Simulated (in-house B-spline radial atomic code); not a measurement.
# Rb⁻: ionisation energy by several methods

Wanted: one ionisation energy, Rb⁻ to configuration [Kr] 5s1, up the ladder of functionals.

Program: in-house B-spline radial atomic code version 1. Level of theory: scalar-relativistic (X2C), several functionals, spin-polarised, exact exchange averaged over the configuration; spherical all-electron atom at the radial basis limit. These are calculated values, not measurements, unless marked.

### Step 1. What is computed

```
element       : rubidium (Z = 37)
charge        : -1
electrons     : 38
configuration : [Kr] 5s2
nucleus       : Fermi, rms radius 4.204 fm
```

The outer shells:

[Kr] 5s2
```
[Kr] core
5s [↑↓]
```

Where spins are not typed, each open shell is filled with up spins first.

The anion's configuration is assumed.

### Step 2. LC-ωPBE, a range-separated hybrid

Input settings:

```ini
Z = 37
electrons = 38.0
configuration = [Kr] 5s2
hamiltonian = x2c
method = lc_wpbe
spin_polarised = True
nucleus = fermi
rms_radius = 4.2036
mass_number = 85
atomic_mass = 84.91178973604
speed_of_light = 137.035999084
exact_exchange = averaged over the configuration
```

Started as:

```sh
$ python run_scf.py task.json out
```

task.json lists these runs, among others, and the program works through them in turn.

### Step 3. CAM-B3LYP, a range-separated hybrid

The settings differ from step 2 so:

```diff
@@ -4,3 +4,3 @@
 hamiltonian = x2c
-method = lc_wpbe
+method = camb3lyp
 spin_polarised = True
```

### Step 4. r2SCAN0, a global hybrid

The settings differ from step 3 so:

```diff
@@ -4,3 +4,3 @@
 hamiltonian = x2c
-method = camb3lyp
+method = r2scan0
 spin_polarised = True
```

### Step 5. PBE0, a global hybrid

The settings differ from step 4 so:

```diff
@@ -4,3 +4,3 @@
 hamiltonian = x2c
-method = r2scan0
+method = pbe0
 spin_polarised = True
```

### Step 6. M06-2X, a global hybrid

The settings differ from step 5 so:

```diff
@@ -4,3 +4,3 @@
 hamiltonian = x2c
-method = pbe0
+method = m062x
 spin_polarised = True
```

### Step 7. HSE06, a range-separated hybrid

The settings differ from step 6 so:

```diff
@@ -4,3 +4,3 @@
 hamiltonian = x2c
-method = m062x
+method = hse06
 spin_polarised = True
```

**Question.** The tabulated electron affinity is 0.48592 eV (measured; CRC Handbook (2014) and Andersen). What does each method give, and which comes nearest?

The runs gave:

| method | rung | total energy (hartree) | ΔSCF (eV) | −ε highest (eV) | ΔSCF less tabulated (eV) |
| --- | --- | --- | --- | --- | --- |
| r2SCAN0 | global hybrid | -2981.0145 | 0.401 | -0.333 (5s up) | -0.085 |
| PBE0 | global hybrid | -2980.7451 | 0.473 | -0.347 (5s up) | -0.013 |
| M06-2X | global hybrid | -2981.2401 | 0.602 | -0.061 (5s down) | +0.116 |
| LC-ωPBE | range-separated hybrid | -2980.7128 | 0.393 | 0.630 (5s down) | -0.093 |
| CAM-B3LYP | range-separated hybrid | -2981.2271 | 0.444 | 0.082 (5s up) | -0.042 |
| HSE06 | range-separated hybrid | -2980.7299 | 0.477 | -0.611 (5s down) | -0.009 |

What this shows: The tabulated electron affinity is 0.48592 eV (measured; CRC Handbook (2014) and Andersen). HSE06 comes nearest (-0.009 eV) and M06-2X is farthest (+0.116 eV, 24 %). Relativistic terms that these runs lack can be as large as the gaps between close methods, so the nearest may be so by luck. Spin-orbit coupling is left out. With r2SCAN0, PBE0, M06-2X, HSE06 the last electron is unbound or reaches the edge of the box, so those values hang on the box.

**Sources of the measured values.**

CRC Handbook (2014) and Andersen reports: electron affinity of Rb 0.48592 eV.

Cost: 6 timed runs behind this took 0.51 to 3.5 s of wall time each (median 2.3 s), on one thread (processor not recorded).
